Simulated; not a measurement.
# Cs4BH: what a guessed cell relaxes into, part 2 of 3

Aim: relax a trial structure of Cs4BH and see where it ends.

DFT PBE, scalar-relativistic, plane waves, PAW. The steps go on from the part before.

## (3) Relaxation on the finer mesh

Input file input.yaml:

```yaml
crystal:
  lattice:
    - [0.0, 4.8241448, 4.8241448]
    - [4.8241448, 0.0, 4.8241448]
    - [4.8241448, 4.8241448, 0.0]
  atoms:
    - { symbol: Cs, position: [0.6242907, 0.12712789, 0.6242907] }
    - { symbol: Cs, position: [0.6242907, 0.6242907, 0.12712789] }
    - { symbol: Cs, position: [0.6242907, 0.6242907, 0.6242907] }
    - { symbol: Cs, position: [0.12712789, 0.6242907, 0.6242907] }
    - { symbol: B, position: [0.0, 0.0, 0.0] }
    - { symbol: H, position: [0.25, 0.25, 0.25] }
basis:
  ecutwfc: 420
kpoints:
  mp_grid: { grid: [8, 8, 8] }
hamiltonian:
  xc: pbe
scf:
  occupations: { method: gaussian, width: 0.1 }
output:
  forces: true
  stress: true
  eigenvalues: true
  write_density: true
  write_potential: true
  elf: true
  volumetric_format: npy
relax:
  adjacent_minimum: "off"
  f_tol: 0.01
  max_steps: 80
  cell: { stress_tol: 0.05 }
```

The run is started by

```console
$ dft run input.yaml --threads 1 --pin off --max-ram 2048MiB --backend cpu --events-out ev --progress --plain --runs-dir out
```

The log of the run:

```text
Warning: RAYON_NUM_THREADS=1 ignored (pool sized by the plan → 1); use --threads N
Engine: dft, aarch64-unknown-linux-gnu
Pseudopotentials: kind: paw
Pseudopotential: Cs, paw, valence charge 9, recommended cutoff 420 eV (normal), Cs.paw
Pseudopotential: B, paw, valence charge 3, recommended cutoff 420 eV (normal), B.paw
Pseudopotential: H, paw, valence charge 1, recommended cutoff 420 eV (normal), H.paw
Functional definition: PBE
  parameter kappa = 0.804
  parameter beta = 0.06672455060314922
  exchange = pbe_x(kappa = kappa, mu = beta*pi^2/3)
  correlation = pbe_c(beta = beta)
Crystal: 6 atoms, lattice volume = 224.539 Å³
Basis set: ecut = 420 eV, 4381 PW (Γ), exchange–correlation on 96×96×96 points (8 copies of the dense FFT grid, shifted against one another)
Bands: 26, of which v1, the nominal top of the filled ones, is band 20 counted from 1 (19 counted from 0)
Symmetry: 24 space group operations
Space group: F-43m (ITA 216), of the structure as read, at distance tolerance 6.1e-5 Å
k-points: 29 of 512 (time reversal used)
Non-local potential: Cs, projectors of the file, l = 0: 3, l = 1: 2, l = 2: 2, l = 3: 2
Non-local potential: B, projectors of the file, l = 0: 2, l = 1: 2, l = 2: 1
Non-local potential: H, projectors of the file, l = 0: 2, l = 1: 1
PAW form: soft (Blöchl's): semilocal exchange-correlation on the pseudo side does not see the compensation charge
PAW one-centre angular grid: Cs, 194 points (default); XC on 64 Gauss nodes
PAW one-centre angular grid: B, 110 points (default); XC on 64 Gauss nodes
PAW one-centre angular grid: H, 110 points (default); XC on 64 Gauss nodes
Initial density: superposition of atomic densities (neutral atoms: chi_scale 0, normalization atom), corrected by the library's trained network
Initial wavefunctions: pseudopotential atomic-orbital guess
Functional: x = pbe(κ = 0.804, μ = 0.2195149727645171), c = pbe(β = 0.06672455060314922)
SCF iter   1: F=—  HF=-22846.482639 eV  |F-HF|=—  |Δ(HF+E_count)|=         —  Δρ=1.38e-2  dr2=1.71e0  ethr=1.77e-3  ⟨swp⟩=12.1  Hψ=5768  notcnv=0
preconditioner: auto → Kerker (q_TF=auto, 2.047 Å⁻¹)  [metal: Δε(μ)=0.001 eV  Ē_g=9.833 eV  σ=0.100 eV  W_gap=0.01  n_scr=26 (ndim 8)  ℏωp=14.0 eV  f_vac=0.000  D(μ)=12.98/eV (n_scr^D=136)]
SCF iter   2: F=—  HF=-22846.260049 eV  |F-HF|=—  |Δ(HF+E_count)|=   2.23e-1  Δρ=4.63e-3  dr2=1.63e-1  ethr=1.77e-3  ⟨swp⟩=2.0  Hψ=1151  notcnv=0  defer=9
SCF iter   3: F=—  HF=-22846.238998 eV  |F-HF|=—  |Δ(HF+E_count)|=   2.11e-2  Δρ=2.53e-3  dr2=6.23e-2  ethr=4.07e-4  ⟨swp⟩=2.0  Hψ=859  notcnv=0  defer=15
SCF iter   4: F=—  HF=-22846.233029 eV  |F-HF|=—  |Δ(HF+E_count)|=   5.97e-3  Δρ=1.21e-3  dr2=9.95e-3  ethr=1.56e-4  ⟨swp⟩=1.2  Hψ=992  notcnv=0  defer=12
SCF iter   5: F=—  HF=-22846.233979 eV  |F-HF|=—  |Δ(HF+E_count)|=   9.50e-4  Δρ=4.20e-4  dr2=9.58e-4  ethr=2.49e-5  ⟨swp⟩=2.3  Hψ=977  notcnv=0  defer=12
SCF iter   6: F=—  HF=-22846.234366 eV  |F-HF|=—  |Δ(HF+E_count)|=   3.87e-4  Δρ=1.12e-4  dr2=6.79e-5  ethr=2.40e-6  ⟨swp⟩=2.9  Hψ=1206  notcnv=0  defer=12
SCF iter   7: F=—  HF=-22846.234349 eV  |F-HF|=—  |Δ(HF+E_count)|=   1.63e-5  Δρ=3.12e-5  dr2=5.36e-6  ethr=1.70e-7  ⟨swp⟩=2.1  Hψ=915  notcnv=0  defer=12
SCF iter   8: F=-22846.234351 eV  HF=-22846.234351 eV  |F-HF|=5.74e-8  |Δ(HF+E_count)|=   1.31e-6  Δρ=4.74e-6  dr2=8.10e-8  ethr=2.50e-10  ⟨swp⟩=14.6  Hψ=6942  notcnv=0
SCF 1 converged in 8 iterations: F = -22846.234351 eV  dr2 = 8.10e-8
relax step   1: F+E_penalty+E_count = -22846.23435074 eV  Δ(F+E_penalty+E_count) = +0.000e0 eV  max|allowed force component| = 1.297e-1 eV/Å  Δτ_max = 0.0000 Å  P = +2.776 GPa  Ω = 224.539 Å³  (8 SCF iters, dr2 threshold 1.00e-7 eV, accepted)
Crystal: 6 atoms, lattice volume = 251.215 Å³
Basis set: ecut = 420 eV, 4957 PW (Γ), exchange–correlation on 96×96×96 points (8 copies of the dense FFT grid, shifted against one another)
Initial density: handed on by an earlier stage of this run
Initial wavefunctions: those handed on with the density
iter 1 solved again at ethr=4.69e-5 eV; its pass at ethr=3.10e-3 eV (dr2=1.88e-2 eV) is discarded
SCF iter   1: F=—  HF=-22846.578442 eV  |F-HF|=—  |Δ(HF+E_count)|=         —  Δρ=1.97e-3  dr2=1.98e-2  ethr=4.69e-5  ⟨swp⟩=2.0  Hψ=5503  notcnv=0
preconditioner: auto → Kerker (q_TF=auto, 2.009 Å⁻¹)  [metal: Δε(μ)=0.009 eV  Ē_g=9.796 eV  σ=0.100 eV  W_gap=0.05  n_scr=26 (ndim 8)  ℏωp=13.2 eV  f_vac=0.000  D(μ)=12.12/eV (n_scr^D=112)]
SCF iter   2: F=—  HF=-22846.574954 eV  |F-HF|=—  |Δ(HF+E_count)|=   3.49e-3  Δρ=1.12e-3  dr2=7.81e-3  ethr=4.69e-5  ⟨swp⟩=1.0  Hψ=754  notcnv=0
SCF iter   3: F=—  HF=-22846.573114 eV  |F-HF|=—  |Δ(HF+E_count)|=   1.84e-3  Δρ=3.64e-4  dr2=6.47e-4  ethr=1.95e-5  ⟨swp⟩=2.2  Hψ=1251  notcnv=0
SCF iter   4: F=—  HF=-22846.573117 eV  |F-HF|=—  |Δ(HF+E_count)|=   3.01e-6  Δρ=1.59e-4  dr2=2.46e-4  ethr=1.62e-6  ⟨swp⟩=2.0  Hψ=908  notcnv=0
SCF iter   5: F=—  HF=-22846.573072 eV  |F-HF|=—  |Δ(HF+E_count)|=   4.54e-5  Δρ=9.50e-5  dr2=5.14e-5  ethr=6.14e-7  ⟨swp⟩=2.0  Hψ=836  notcnv=0
SCF iter   6: F=—  HF=-22846.573075 eV  |F-HF|=—  |Δ(HF+E_count)|=   2.87e-6  Δρ=2.57e-5  dr2=5.86e-6  ethr=1.29e-7  ⟨swp⟩=2.0  Hψ=1179  notcnv=0
SCF iter   7: F=-22846.573075 eV  HF=-22846.573075 eV  |F-HF|=3.62e-8  |Δ(HF+E_count)|=   7.08e-7  Δρ=4.57e-6  dr2=1.40e-7  ethr=1.50e-9  ⟨swp⟩=12.4  Hψ=6871  notcnv=0
SCF 2 converged in 7 iterations: F = -22846.573075 eV  dr2 = 1.40e-7
relax step   2: F+E_penalty+E_count = -22846.57307527 eV  Δ(F+E_penalty+E_count) = -3.387e-1 eV  max|allowed force component| = 8.992e-2 eV/Å  Δτ_max = 0.0297 Å  P = +1.475 GPa  Ω = 251.215 Å³  energy of the carried Pulay correction = -2.194e-3 eV  (7 SCF iters, dr2 threshold 6.00e-7 eV, accepted)
Crystal: 6 atoms, lattice volume = 288.306 Å³
Basis set: ecut = 420 eV, 5673 PW (Γ), exchange–correlation on 96×96×96 points (8 copies of the dense FFT grid, shifted against one another)
iter 1 solved again at ethr=1.76e-4 eV; its pass at ethr=3.10e-3 eV (dr2=7.05e-2 eV) is discarded
SCF iter   1: F=—  HF=-22846.787467 eV  |F-HF|=—  |Δ(HF+E_count)|=         —  Δρ=2.64e-3  dr2=8.35e-2  ethr=1.76e-4  ⟨swp⟩=1.2  Hψ=5387  notcnv=0
eigensolver tolerance schedule calibrated: the retry pair's looser diagonalisation under-reported the residual by θ = 0.16 (0.12/decade); ethr = c·dr2/N_el runs at the constant in force after the calibration composes with the one it found (an armed cap, an earlier calibration), c = 6.4e-2
preconditioner: auto → Kerker (q_TF=auto, 1.963 Å⁻¹)  [metal: Δε(μ)=0.018 eV  Ē_g=9.443 eV  σ=0.100 eV  W_gap=0.10  n_scr=26 (ndim 8)  ℏωp=12.0 eV  f_vac=0.000  D(μ)=13.97/eV (n_scr^D=136)]
SCF iter   2: F=—  HF=-22846.778776 eV  |F-HF|=—  |Δ(HF+E_count)|=   8.69e-3  Δρ=1.63e-3  dr2=2.00e-2  ethr=1.34e-4  ⟨swp⟩=2.0  Hψ=819  notcnv=0
SCF iter   3: F=—  HF=-22846.776272 eV  |F-HF|=—  |Δ(HF+E_count)|=   2.50e-3  Δρ=8.50e-4  dr2=9.87e-3  ethr=3.20e-5  ⟨swp⟩=2.6  Hψ=1105  notcnv=0
SCF iter   4: F=—  HF=-22846.774835 eV  |F-HF|=—  |Δ(HF+E_count)|=   1.44e-3  Δρ=2.47e-4  dr2=3.07e-4  ethr=1.58e-5  ⟨swp⟩=2.2  Hψ=1201  notcnv=0
SCF iter   5: F=—  HF=-22846.774872 eV  |F-HF|=—  |Δ(HF+E_count)|=   3.72e-5  Δρ=9.01e-5  dr2=5.46e-5  ethr=4.91e-7  ⟨swp⟩=2.5  Hψ=1397  notcnv=0
SCF iter   6: F=—  HF=-22846.774886 eV  |F-HF|=—  |Δ(HF+E_count)|=   1.41e-5  Δρ=2.65e-5  dr2=4.04e-6  ethr=8.74e-8  ⟨swp⟩=2.1  Hψ=1023  notcnv=0
SCF iter   7: F=-22846.774891 eV  HF=-22846.774891 eV  |F-HF|=2.83e-7  |Δ(HF+E_count)|=   4.72e-6  Δρ=8.08e-6  dr2=4.66e-7  ethr=9.60e-10  ⟨swp⟩=17.1  Hψ=7250  notcnv=0
SCF 3 converged in 7 iterations: F = -22846.774891 eV  dr2 = 4.66e-7
relax step   3: F+E_penalty+E_count = -22846.77489140 eV  Δ(F+E_penalty+E_count) = -2.018e-1 eV  max|allowed force component| = 2.399e-1 eV/Å  Δτ_max = 0.0746 Å  P = +0.869 GPa  Ω = 288.306 Å³  energy of the carried Pulay correction = -4.868e-3 eV  (7 SCF iters, dr2 threshold 6.00e-7 eV, accepted)
[... from here on, the SCF cycles and remarks between the steps are left out ...]
relax step   4: F+E_penalty+E_count = -22846.96113606 eV  Δ(F+E_penalty+E_count) = -1.862e-1 eV  max|allowed force component| = 7.377e-2 eV/Å  Δτ_max = 0.0302 Å  P = +0.395 GPa  Ω = 328.825 Å³  energy of the carried Pulay correction = -7.387e-3 eV  (8 SCF iters, dr2 threshold 6.00e-7 eV, accepted)
relax step   5: F+E_penalty+E_count = -22847.02468047 eV  Δ(F+E_penalty+E_count) = -6.354e-2 eV  max|allowed force component| = 1.207e-2 eV/Å  Δτ_max = 0.0174 Å  P = +0.048 GPa  Ω = 374.199 Å³  energy of the carried Pulay correction = -9.816e-3 eV  (8 SCF iters, dr2 threshold 3.91e-7 eV, accepted)
relax step   6: F+E_penalty+E_count = -22847.02510679 eV  Δ(F+E_penalty+E_count) = -4.263e-4 eV  max|allowed force component| = 1.887e-2 eV/Å  Δτ_max = 0.0108 Å  P = +0.000 GPa  Ω = 381.649 Å³  energy of the carried Pulay correction = -1.018e-2 eV  (8 SCF iters, dr2 threshold 9.11e-9 eV, accepted)
relax step   7: F+E_penalty+E_count = -22847.02563227 eV  Δ(F+E_penalty+E_count) = -5.255e-4 eV  max|allowed force component| = 1.607e-3 eV/Å  Δτ_max = 0.0060 Å  P = +0.003 GPa  Ω = 381.112 Å³  energy of the carried Pulay correction = -1.016e-2 eV  (6 SCF iters, dr2 threshold 2.23e-8 eV, accepted)
relax step   8: F+E_penalty+E_count = -22847.10581842 eV  Δ(F+E_penalty+E_count) = -8.019e-2 eV  max|allowed force component| = 1.516e-3 eV/Å  Δτ_max = 0.0000 Å  P = +0.189 GPa  Ω = 381.112 Å³  stress off target by 1.89e-1 GPa  SCF on the basis re-selected at this cell (its energy is not comparable with the rows above)  (9 SCF iters)
relax step   9: F+E_penalty+E_count = -22847.12487072 eV  Δ(F+E_penalty+E_count) = -1.905e-2 eV  max|allowed force component| = 6.679e-4 eV/Å  Δτ_max = 0.0005 Å  P = +0.093 GPa  Ω = 404.466 Å³  energy of the carried Pulay correction = -1.302e-3 eV  (8 SCF iters, dr2 threshold 8.97e-8 eV, accepted)
relax step  10: F+E_penalty+E_count = -22847.13046746 eV  Δ(F+E_penalty+E_count) = -5.597e-3 eV  max|allowed force component| = 1.027e-4 eV/Å  Δτ_max = 0.0006 Å  P = +0.006 GPa  Ω = 429.809 Å³  energy of the carried Pulay correction = -3.335e-3 eV  (9 SCF iters, dr2 threshold 2.16e-8 eV, accepted)
iter 1 solved again at ethr=5.82e-5 eV; its pass at ethr=3.10e-3 eV (dr2=2.33e-2 eV) is discarded
SCF iter   1: F=—  HF=-22847.131931 eV  |F-HF|=—  |Δ(HF+E_count)|=         —  Δρ=9.27e-5  dr2=1.19e-5  ethr=5.82e-5  ⟨swp⟩=2.9  Hψ=6599  notcnv=0
eigensolver tolerance schedule: the retry pair's looser diagonalisation over-reported the residual by 1949.53 of it (diagonalisation noise at an unbounded share of the residual, at the tolerance the schedule requests for it); recorded, not acted on — ethr = c·dr2/N_el stays at c = 1.0e-1
preconditioner: auto → Kerker (q_TF=auto, 1.837 Å⁻¹)  [metal: Δε(μ)=0.006 eV  Ē_g=1.352 eV  σ=0.100 eV  W_gap=0.03  n_scr=58 (ndim 8)  ℏωp=4.4 eV  f_vac=0.000  D(μ)=20.18/eV (n_scr^D=168)]
SCF iter   2: F=—  HF=-22847.133144 eV  |F-HF|=—  |Δ(HF+E_count)|=   1.21e-3  Δρ=4.41e-5  dr2=1.73e-6  ethr=2.98e-8  ⟨swp⟩=3.6  Hψ=1618  notcnv=0
SCF iter   3: F=—  HF=-22847.133532 eV  |F-HF|=—  |Δ(HF+E_count)|=   3.88e-4  Δρ=2.50e-5  dr2=2.50e-7  ethr=4.32e-9  ⟨swp⟩=2.0  Hψ=912  notcnv=0
SCF iter   4: F=—  HF=-22847.133657 eV  |F-HF|=—  |Δ(HF+E_count)|=   1.25e-4  Δρ=5.94e-6  dr2=5.24e-8  ethr=6.25e-10  ⟨swp⟩=2.4  Hψ=1141  notcnv=0
SCF iter   5: F=—  HF=-22847.133662 eV  |F-HF|=—  |Δ(HF+E_count)|=   4.32e-6  Δρ=7.43e-7  dr2=8.33e-9  ethr=1.31e-10  ⟨swp⟩=2.0  Hψ=922  notcnv=0
SCF iter   6: F=—  HF=-22847.133662 eV  |F-HF|=—  |Δ(HF+E_count)|=   5.47e-8  Δρ=2.53e-7  dr2=9.00e-10  ethr=2.08e-11  ⟨swp⟩=2.0  Hψ=963  notcnv=0
SCF iter   7: F=—  HF=-22847.133662 eV  |F-HF|=—  |Δ(HF+E_count)|=  9.02e-10  Δρ=1.08e-7  dr2=8.71e-11  ethr=2.25e-12  ⟨swp⟩=2.0  Hψ=1025  notcnv=0
SCF iter   8: F=-22847.133662 eV  HF=-22847.133662 eV  |F-HF|=2.18e-11  |Δ(HF+E_count)|=  7.28e-11  Δρ=3.91e-8  dr2=1.54e-11  ethr=1.00e-12  ⟨swp⟩=10.9  Hψ=4265  notcnv=0
SCF 11 converged in 8 iterations: F = -22847.133662 eV  dr2 = 1.54e-11
relax step  11: F+E_penalty+E_count = -22847.13366161 eV  Δ(F+E_penalty+E_count) = -3.194e-3 eV  max|allowed force component| = 1.115e-4 eV/Å  Δτ_max = 0.0000 Å  P = +0.006 GPa  Ω = 429.809 Å³  stress off target by 5.77e-3 GPa  SCF on the basis re-selected at this cell (its energy is not comparable with the rows above)  (8 SCF iters)
basis re-selected at this cell: Δ(F+E_penalty+E_count) = -3.194e-3 eV, ΔP = -0.001 GPa vs the last step (what re-selecting the basis moved, of the pressure what is left beyond the Pulay correction that the steps carried, after the strain that the cell walked since its last selection, with what the two solves' SCF thresholds leave and, on support functions, any second-order correction that the steps lacked; it is no measure of the basis error at this ecutwfc). This SCF's stress stands 5.77e-3 GPa from its target on what of the cell is left free (relax.cell.stress_tol is 5.00e-2 GPa) and its largest allowed force component is 1.11e-4 eV/Å (relax.f_tol is 1.00e-2 eV/Å): within both
SCF converged after 8 iterations
Free energy (F): -22847.133662 eV
Harris-Foulkes:  -22847.133662 eV  (|F-HF|=2.18e-11)
Internal energy: -22847.032796 eV  (E = F + TS)
E sigma→0 (E₀):  -22847.083229 eV
Entropy (-TS):   -0.100866 eV (-16.811 meV/atom)
Fermi energy:    2.383133 eV
--- Per-component energies (eV) ---
  E_band       = -375.333505
  E_kinetic    = 610.005400
  E_local      = -1731.870827  (includes V_loc(G=0)·N_el)
  E_nonlocal   = 138.394855
  E_hartree    = 617.873709
  E_xc         = -727.733096
  E_vxc        = -541.397582  (∫ρ·V_xc dr)
  E_paw        = -20345.808735  (= ΣΔE_a)
  E_vpaw       = -86.211840  (= ΣTr[D̂ρ^β])
  E_aug_tail   = -0.000967  (compensation charges beyond the density's cutoff)
  E_ewald      = -1407.893136
  E_smearing   = -0.100866  (= −TS)
  E_closure    = 0.000000  (closes the sum)
  Σ components = -22847.133662   (vs F -22847.133662, Δ=0.00e0)
--- Forces (eV/Å), atoms counted from 1 ---
  atom   1  Cs    -0.00011145     0.00011145    -0.00011145
  atom   2  Cs    -0.00011145    -0.00011145     0.00011145
  atom   3  Cs     0.00011145     0.00011145     0.00011145
  atom   4  Cs     0.00011145    -0.00011145    -0.00011145
  atom   5  B     -0.00000000     0.00000000     0.00000000
  atom   6  H     -0.00000000     0.00000000     0.00000000
  max |Σ_I F_I| component: 3.39e-17 eV/Å
--- Stress (GPa, compression-positive) ---
        0.005765      -0.000000      -0.000000
       -0.000000       0.005765      -0.000000
       -0.000000       0.000000       0.005765
  P = ⅓ Tr σ = 0.0058 GPa (0.058 kbar)
--- Band table (eV; the first three rows and the last of 29) ---
  k-point 0: bands = ["-21.8443", "-21.7418", "-21.7418", "-21.7418", "-9.3550", "-8.8559", "-8.8559", "-8.8559", "-8.6991", "-8.6991", "-8.3435", "-8.3435", "-8.3435", "-8.2534", "-8.2534", "-8.2534", "-2.7871", "0.9111", "1.5885", "2.3538", "2.3538", "2.3538", "3.0151", "3.0151", "3.0151", "3.3769"]
  k-point 1: bands = ["-21.8414", "-21.7448", "-21.7418", "-21.7418", "-9.3323", "-8.8505", "-8.8452", "-8.8452", "-8.6939", "-8.6939", "-8.3575", "-8.3575", "-8.3435", "-8.2915", "-8.2581", "-8.2581", "-2.7845", "0.9540", "1.6138", "2.3665", "2.3665", "2.3763", "3.0305", "3.0673", "3.0673", "3.3562"]
  k-point 2: bands = ["-21.8337", "-21.7528", "-21.7418", "-21.7418", "-9.2729", "-8.8298", "-8.8197", "-8.8197", "-8.6739", "-8.6739", "-8.4024", "-8.4024", "-8.3953", "-8.3434", "-8.2656", "-8.2656", "-2.7785", "1.0563", "1.6752", "2.3982", "2.3982", "2.4071", "3.1263", "3.2015", "3.2015", "3.3911"]
  k-point 28: bands = ["-21.7950", "-21.7922", "-21.7419", "-21.7419", "-8.9738", "-8.9600", "-8.7208", "-8.7186", "-8.5996", "-8.5896", "-8.5821", "-8.5760", "-8.4245", "-8.4241", "-8.3417", "-8.3416", "-2.7656", "1.3232", "2.0194", "2.1468", "2.4901", "2.8152", "2.9890", "3.6753", "3.8816", "3.8852"]
--- Relaxed structure (9 steps of the walk, 9 accepted, 2 SCFs on fresh bases) ---
  F+E_penalty+E_count = -22847.13366161 eV   max|allowed force component| = 1.115e-4 eV/Å   (the final SCF, on the basis selected at the relaxed cell)
  cell:  # Å, volume = 429.8090 Å³
    - [6.281950841072147e-33, 5.989839410643617, 5.989839410643617]
    - [5.989839410643617, -4.6549445333615875e-33, 5.989839410643617]
    - [5.989839410643617, 5.989839410643617, -7.060307142297449e-34]
  atoms:
    - { symbol: Cs, position: [0.6247982971924149, 0.12560510842275552, 0.6247982971924149] }
    - { symbol: Cs, position: [0.6247982971924149, 0.6247982971924149, 0.12560510842275552] }
    - { symbol: Cs, position: [0.6247982971924149, 0.6247982971924149, 0.6247982971924149] }
    - { symbol: Cs, position: [0.12560510842275552, 0.6247982971924149, 0.6247982971924149] }
    - { symbol: B, position: [-6.24501146680567e-18, -6.514705404471608e-18, -5.076337736919991e-18] }
    - { symbol: H, position: [0.25, 0.25, 0.25] }
```

Run time: 4.9 min. Hardware: 1 thread of Arm Neoverse V1, shared host; peak memory 0.69 GiB.

Relaxation path:

```
step  E - E(step 1) (eV/cell)  largest force component (eV/Å)  pressure (GPa)  volume (Å³)
   1                   0.0000                          0.1297            2.78       224.54
   2                  -0.3387                          0.0899            1.47       251.21
   3                  -0.5405                          0.2399            0.87       288.31
   4                  -0.7268                          0.0738            0.40       328.82
   5                  -0.7903                          0.0121            0.05       374.20
   6                  -0.7908                          0.0189            0.00       381.65
   7                  -0.7913                          0.0016            0.00       381.11
   8                  -0.8715                          0.0015            0.19       381.11
   9                  -0.8905                          0.0007            0.09       404.47
  10                  -0.8961                          0.0001            0.01       429.81
  11                  -0.8993                          0.0001            0.01       429.81
```

Step 1 is the start. Steps 8, 11 each repeat the geometry before them on a plane-wave basis chosen anew, so the energy can jump there without any move.

Lengths and angles in the start's conventional setting:

|  | before | after | change |
| --- | --- | --- | --- |
| a (Å) | 9.648 | 11.980 | +24.2 % |
| b (Å) | 9.648 | 11.980 | +24.2 % |
| c (Å) | 9.648 | 11.980 | +24.2 % |
| volume (Å³/atom) | 37.42 | 71.63 | +91.4 % |
| shortest distance (Å) | 3.392 | 4.229 | +24.7 % |
| space group (0.01 Å) | F-43m | F-43m | same |

The run keeps the 24 symmetry operations of the start, so it could not have lowered the symmetry.

The maps below are laid out on this run's own conventional cell (a, b, c = 11.980, 11.980, 11.980 Å).

Density in a lattice plane of the grid's cell (edges 11.98 and 11.98 Å, at 0.125 of the third edge), which holds Cs.

Ten even steps from ' ' (0.01 e/Å³) to '@' (1.08 e/Å³):
```
                          ::**%%**..            
                          **@@==@@++            
                          ++@@==@@++            
                          ..**%%**::            
                              ..          ..    
                                      ::**%%**..
                                      ++@@==@@++
                                      ++@@==@@**
                                      ..**%%**::
      ..                                  ..    
  ::**%%**..                                    
  **@@==@@++                                    
  ++@@==@@++                                    
  ..**%%**::                                    
      ..          ..                            
              ::**%%**..                        
              ++@@==@@++                        
              ++@@==@@**                        
              ..**%%**::                        
                  ..          ..                
```
Columns run along the first of these edges and rows up along the second, over one cell in 24 and 20 even steps from the bottom left corner. Atoms in the plane (fractional): Cs at (0.38, 0.12), Cs at (0.88, 0.62), Cs at (0.12, 0.38), Cs at (0.62, 0.88).

ELF in the same plane.

Ten even steps from '0' (0.02) to '9' (0.91):
```
653100000000179998101245
321000000000497079401233
100002321000597079401211
000037873100289996100000
000159995100013431013431
200137873000000000169998
500012320000111210497079
400000000012333210497079
100000000135654210189997
013541001246764210014531
179998101245653100000000
497079401233321000000000
597079401211100002321000
289996100000000037873100
013431013431000159995100
000000169998200137873000
111210497079500012320000
333210497079400000000012
654210189997100000000135
764210014531013541001246
```
Columns run along the first of these edges and rows up along the second, over one cell in 24 and 20 even steps from the bottom left corner. Atoms in the plane (fractional): Cs at (0.38, 0.12), Cs at (0.88, 0.62), Cs at (0.12, 0.38), Cs at (0.62, 0.88).

Both are smooth fields of the valence electrons: close to the nuclei they are not physical.

The highest ELF values outside the cores: 1.00 at H; 0.89 in the shell around B, 0.9 Å from B; 0.49 between the atoms, 2.6 Å from Cs.

[end of part 2 of 3]
